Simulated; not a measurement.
# AlGeH₃O₂: a spread of methods and bases, part 2 of 2

Gaussian basis; the settings change from run to run. The steps go on from the part before.

## Step 7: BHLYP/STO-3G

This run has a grid of angular degree 11, relativity set to none.

Contents of in.yaml:

```yaml
crystal:
  periodic: [false, false, false]
  atoms:
    - {symbol: O, position_ang: [-1.596943, 1.260124, 0.019799]}
    - {symbol: Ge, position_ang: [0.068096, 0.725572, 0.342687]}
    - {symbol: O, position_ang: [0.114250, -1.094376, 0.777067]}
    - {symbol: Al, position_ang: [1.126406, -1.139753, -0.591896]}
    - {symbol: H, position_ang: [-1.991131, 0.812488, -0.731987]}
    - {symbol: H, position_ang: [0.428750, 1.590668, 1.563913]}
    - {symbol: H, position_ang: [1.911873, -2.222823, -1.425383]}
basis:
  gaussian: {orbitals: STO-3G, final_grid: {core_spheres: 5, valence_spheres: 4, degree: 11}}
hamiltonian: {xc: {name: BHLYP}, pseudopotentials: {relativity: none}}
output: {forces: true}
```

The run is started by

```sh
> dft run in.yaml --threads 2 --pin off --events-out ev --progress --plain --max-ram 4352MiB
```

Log:

```text
Functional definition: BHLYP
  name "BHLYP"
  cite "Becke, J. Chem. Phys. 98, 1372 (1993) doi:10.1063/1.464304"
  cite "Becke, Phys. Rev. A 38, 3098 (1988) doi:10.1103/PhysRevA.38.3098"
  cite "Lee, Yang & Parr, Phys. Rev. B 37, 785 (1988) doi:10.1103/PhysRevB.37.785"
  parameter a = 0.5
  exchange = (1 - a)*b88_x + a*exact_x
  correlation = lyp_c
464 factors; integrals over basis functions are off by at most 4.2e-5 eV
mean field evaluation 1: about -66463.5524 eV, gradient 3.8e1 eV
mean field evaluation 2: about -66450.5271 eV, gradient 8.3e1 eV
mean field evaluation 4: about -66469.2070 eV, gradient 3.3e0 eV
mean field evaluation 8: about -66469.2522 eV, gradient 5.9e-2 eV
mean field -66469.25225246 eV, -2442.6999658006 hartree, gradient 8.0e-5 eV, S^2 0.000000; 0 other end points of the search recorded, 0 dependent functions left out
the calculation of the forces begins
reference -66469.25247824 eV, -2442.6999740977 hartree; 32, 32 occupied and 8, 8 virtual orbitals, 464 factors
Total energy: -66469.25247824 eV, -2442.6999740977 hartree
Atom 0 at    -1.596943     1.260124     0.019799 Å, force     1.978910     1.089652     2.833176 eV/Å
Atom 1 at     0.068096     0.725572     0.342687 Å, force     0.778486    -0.468087    -0.198481 eV/Å
Atom 2 at     0.114250    -1.094376     0.777067 Å, force    -0.012519     0.254957    -0.364277 eV/Å
Atom 3 at     1.126406    -1.139753    -0.591896 Å, force    -0.512677     0.628976     0.593727 eV/Å
Atom 4 at    -1.991131     0.812488    -0.731987 Å, force    -0.706179    -1.529184    -2.135692 eV/Å
Atom 5 at     0.428750     1.590668     1.563913 Å, force    -0.628253    -1.364218    -1.661882 eV/Å
Atom 6 at     1.911873    -2.222823    -1.425383 Å, force    -0.897768     1.387905     0.933429 eV/Å
Dipole moment:     0.478839    -0.313748    -0.609363 e Å
```

Run time: 0.5 s. Hardware: 2 threads of Arm Neoverse V2, shared host.

Largest force 3.624 eV/Å, dipole 4.02 D.

## Step 8: PBE-QIDH/cc-pVTZ

Edit in.yaml of step 7 so:

```diff
@@ -11,4 +11,4 @@
 basis:
-  gaussian: {orbitals: STO-3G, final_grid: {core_spheres: 5, valence_spheres: 4, degree: 11}}
-hamiltonian: {xc: {name: BHLYP}, pseudopotentials: {relativity: none}}
+  gaussian: {orbitals: cc-pVTZ}
+hamiltonian: {xc: {name: PBE-QIDH}}
 output: {forces: true}
```

Same command.

Log:

```text
Functional definition: PBE-QIDH
  name "PBE-QIDH"
  cite "Brémond, Sancho-García, Pérez-Jiménez & Adamo, J. Chem. Phys. 141, 031101 (2014) doi:10.1063/1.4890314"
  cite "Perdew, Burke & Ernzerhof, Phys. Rev. Lett. 77, 3865 (1996) doi:10.1103/PhysRevLett.77.3865"
  parameter a = 3^(-1/3)
  parameter c = 1/3
  exchange = (1 - a)*pbe_x + a*exact_x
  correlation = (1 - c)*pbe_c + c*(mp2_os + mp2_ss)
1097 factors; integrals over basis functions are off by at most 8.7e-4 eV
mean field evaluation 1: about -67219.3360 eV, gradient 6.6e1 eV
mean field evaluation 2: about -67219.4689 eV, gradient 6.6e1 eV
mean field evaluation 4: about -67227.1450 eV, gradient 9.5e0 eV
mean field evaluation 8: about -67227.3395 eV, gradient 4.0e-1 eV
mean field evaluation 16: about -67227.3409 eV, gradient 3.3e-4 eV
mean field -67227.34094425 eV, -2470.5592113727 hartree, gradient 5.5e-6 eV, S^2 0.000000; 0 other end points of the search recorded, 0 dependent functions left out
16 core orbitals not correlated: weight in the atoms' cores, before any rotation towards them, 1.000 or more for the frozen orbitals, at most 0.000 for the correlated occupied ones
reference -67227.34095793 eV, -2470.5592118757 hartree; 16, 16 occupied and 147, 147 virtual orbitals, 1097 factors
second order -23.22384275 eV of doubles, -0.00000000 eV of singles
the calculation of the forces begins
Total energy: -67235.08223885 eV, -2470.8436987022 hartree
Atom 0 at    -1.596943     1.260124     0.019799 Å, force     0.259431    -0.243187    -0.148536 eV/Å
Atom 1 at     0.068096     0.725572     0.342687 Å, force    -0.307722    -0.058448     0.134782 eV/Å
Atom 2 at     0.114250    -1.094376     0.777067 Å, force    -0.114597     0.242542     0.100673 eV/Å
Atom 3 at     1.126406    -1.139753    -0.591896 Å, force     0.121620    -0.042276    -0.153876 eV/Å
Atom 4 at    -1.991131     0.812488    -0.731987 Å, force     0.142052     0.139391     0.234346 eV/Å
Atom 5 at     0.428750     1.590668     1.563913 Å, force    -0.056701    -0.134459    -0.209633 eV/Å
Atom 6 at     1.911873    -2.222823    -1.425383 Å, force    -0.044083     0.096438     0.042244 eV/Å
Dipole moment:     0.378283    -0.159704    -0.529243 e Å
```

It took 17 s on 2 threads of Arm Neoverse V2, shared host; peak memory 0.57 GiB.

Largest force 0.385 eV/Å, dipole 3.22 D.

## Step 9: PBEsol/x2c-TZVPPall

Options: D4 dispersion.

Edit in.yaml of step 8 so:

```diff
@@ -11,4 +11,3 @@
 basis:
-  gaussian: {orbitals: cc-pVTZ}
-hamiltonian: {xc: {name: PBE-QIDH}}
-output: {forces: true}
+  gaussian: {orbitals: x2c-TZVPPall}
+hamiltonian: {xc: {name: PBEsol}, dispersion: d4}
```

The command is unchanged.

Log:

```text
Functional definition: PBEsol
  name "PBEsol"
  cite "Perdew et al., Phys. Rev. Lett. 100, 136406 (2008) doi:10.1103/PhysRevLett.100.136406"
  cite "Perdew, Burke & Ernzerhof, Phys. Rev. Lett. 77, 3865 (1996) doi:10.1103/PhysRevLett.77.3865"
  parent pbesol
  exchange = pbesol_x
  correlation = pbesol_c
1126 factors; their error is unknown
mean field evaluation 1: about -67768.4685 eV, gradient 9.7e1 eV
mean field evaluation 2: about -67531.1613 eV, gradient 2.7e2 eV
mean field evaluation 4: about -67781.2794 eV, gradient 3.8e1 eV
mean field evaluation 8: about -67784.0867 eV, gradient 8.3e-1 eV
mean field evaluation 16: about -67784.0786 eV, gradient 3.3e-4 eV
mean field -67784.07856325 eV, -2491.0189415010 hartree, gradient 5.8e-5 eV, S^2 0.000000; 0 other end points of the search recorded, 0 dependent functions left out
reference -67784.07860671 eV, -2491.0189430980 hartree; 32, 32 occupied and 162, 162 virtual orbitals, 1126 factors
Total energy: -67784.12390647 eV, -2491.0206078333 hartree
Relativity: scalar
```

Wall time 3 s (2 threads of Arm Neoverse V2, shared host).

## Step 10: B2PLYP/cc-pVTZ-DK

This run has charge -1, multiplicity 2, coordinates scaled by 1.05, relativity set to none, high accuracy.

Contents of in.yaml:

```yaml
crystal:
  periodic: [false, false, false]
  atoms:
    - {symbol: O, position_ang: [-1.676791, 1.323130, 0.020789]}
    - {symbol: Ge, position_ang: [0.071501, 0.761850, 0.359822]}
    - {symbol: O, position_ang: [0.119962, -1.149095, 0.815920]}
    - {symbol: Al, position_ang: [1.182726, -1.196741, -0.621491]}
    - {symbol: H, position_ang: [-2.090688, 0.853113, -0.768587]}
    - {symbol: H, position_ang: [0.450188, 1.670202, 1.642108]}
    - {symbol: H, position_ang: [2.007467, -2.333964, -1.496652]}
basis:
  gaussian: {orbitals: cc-pVTZ-DK}
total_charge: -1
magnetization: {spin_polarized: true, initial_magnetization: 1}
hamiltonian: {xc: {name: B2PLYP}, pseudopotentials: {relativity: none}}
accuracy: high
output: {forces: true}
```

Same command.

Log:

```text
Functional definition: B2PLYP
  name "B2PLYP"
  cite "Grimme, J. Chem. Phys. 124, 034108 (2006) doi:10.1063/1.2148954"
  cite "Becke, Phys. Rev. A 38, 3098 (1988) doi:10.1103/PhysRevA.38.3098"
  cite "Lee, Yang & Parr, Phys. Rev. B 37, 785 (1988) doi:10.1103/PhysRevB.37.785"
  parameter a = 0.53
  parameter c = 0.27
  exchange = (1 - a)*b88_x + a*exact_x
  correlation = (1 - c)*lyp_c + c*(mp2_os + mp2_ss)
3000 factors; integrals over basis functions are off by at most 4.9e-9 eV
mean field evaluation 1: about -66878.8522 eV, gradient 2.6e1 eV
mean field evaluation 2: about -66878.9789 eV, gradient 2.6e1 eV
mean field evaluation 4: about -66881.5569 eV, gradient 5.5e0 eV
mean field evaluation 8: about -66881.7108 eV, gradient 7.4e-1 eV
mean field evaluation 16: about -66881.7368 eV, gradient 1.2e-1 eV
mean field evaluation 32: about -66881.7829 eV, gradient 4.9e-4 eV
mean field -66881.78294619 eV, -2457.8601891717 hartree, gradient 3.0e-8 eV, S^2 0.773534; 4 other end points of the search recorded, 0 dependent functions left out
16 core orbitals not correlated: weight in the atoms' cores, before any rotation towards them, 0.999 or more for the frozen orbitals, at most 0.000 for the correlated occupied ones
reference -66881.78297164 eV, -2457.8601901069 hartree; 17, 16 occupied and 146, 147 virtual orbitals, 3000 factors
second order -25.96463464 eV of doubles, -0.00000000 eV of singles
the calculation of the forces begins
WARN: the results are in doubt because the basis set is contracted for relativity, which is off
Total energy: -66888.79342299 eV, -2458.1178194422 hartree
Atom 0 at    -1.676791     1.323130     0.020789 Å, force     0.564839    -1.285612    -0.828312 eV/Å
Atom 1 at     0.071501     0.761850     0.359822 Å, force    -0.454099    -1.903571    -0.172245 eV/Å
Atom 2 at     0.119962    -1.149095     0.815920 Å, force    -0.282997     1.883694    -0.353966 eV/Å
Atom 3 at     1.182726    -1.196741    -0.621491 Å, force     0.337760     0.899449     0.541974 eV/Å
Atom 4 at    -2.090688     0.853113    -0.768587 Å, force     1.135211     0.819809     1.577102 eV/Å
Atom 5 at     0.450188     1.670202     1.642108 Å, force    -0.522224    -0.944478    -1.091333 eV/Å
Atom 6 at     2.007467    -2.333964    -1.496652 Å, force    -0.778490     0.530708     0.326780 eV/Å
Dipole moment:    -0.437897     0.611807     0.013497 e Å
In doubt: the basis set is contracted for relativity, which is off
```

Run time: 3.4 min. Hardware: 2 threads of Arm Neoverse V2, shared host; peak memory 1.4 GiB.

Largest force 2.109 eV/Å, ⟨S²⟩ 0.774. The log holds a warning on this run.

## Step 11: The runs in one table

| level | charge | multiplicity | geometry | functions | energy (eV) | time |
| --- | --- | --- | --- | --- | --- | --- |
| rPW86-PBE/def2-mTZVPP | 1 | 2 | relaxed | 121 | -67289.313 | 8 s |
| wB97M-V/def2-mTZVPP | 0 | 1 | relaxed, point charge | 121 | -67255.916 | 6 s |
| PBE/cc-pVDZ | 0 | 1 | relaxed | 88 | -67241.300 | 1.9 s |
| rPW86-PBE/def2-mTZVP | 0 | 3 | scaled | 115 | -67292.414 | 13 s |
| BLYP/def2-mTZVP | 0 | 3 | shaken, point charge | 115 | -67259.552 | 13 s |
| BHLYP/STO-3G | 0 | 1 | relaxed | 40 | -66469.252 | 0.5 s |
| PBE-QIDH/cc-pVTZ | 0 | 1 | relaxed | 179 | -67235.082 | 17 s |
| PBEsol/x2c-TZVPPall | 0 | 1 | relaxed | 194 | -67784.124 | 3 s |
| B2PLYP/cc-pVTZ-DK | -1 | 2 | scaled | 179 | -66888.793 | 3.4 min |

## Step 12: Outcome

The summary covers parts 1 to 2.

```
                                         quantity                       value
                                             runs                           9
                                         quickest         BHLYP/STO-3G, 0.5 s
                                          slowest  B2PLYP/cc-pVTZ-DK, 3.4 min
spread of total energies, same state and geometry                   1314.9 eV
                  dipole, same state and geometry              2.68 to 4.02 D
```

**Reading.** B2PLYP/cc-pVTZ-DK took 402 times as long as BHLYP/STO-3G. The jobs differ in tasks and options as well as level. Total energies at one charge and spin differ by 1315 eV between levels, so only differences within one level mean anything. Some of these runs are scalar-relativistic and others not, which shifts the totals of all-electron atoms past neon by eV; core potentials, where a basis has them, take the core out of the total altogether. At the PBE0-D4/def2-TZVP geometry and in the same state, runs without warnings or point charges leave forces up to 3.62 eV/Å (BHLYP/STO-3G). At that geometry and state the dipole changes by 50 % between the lowest and highest value.
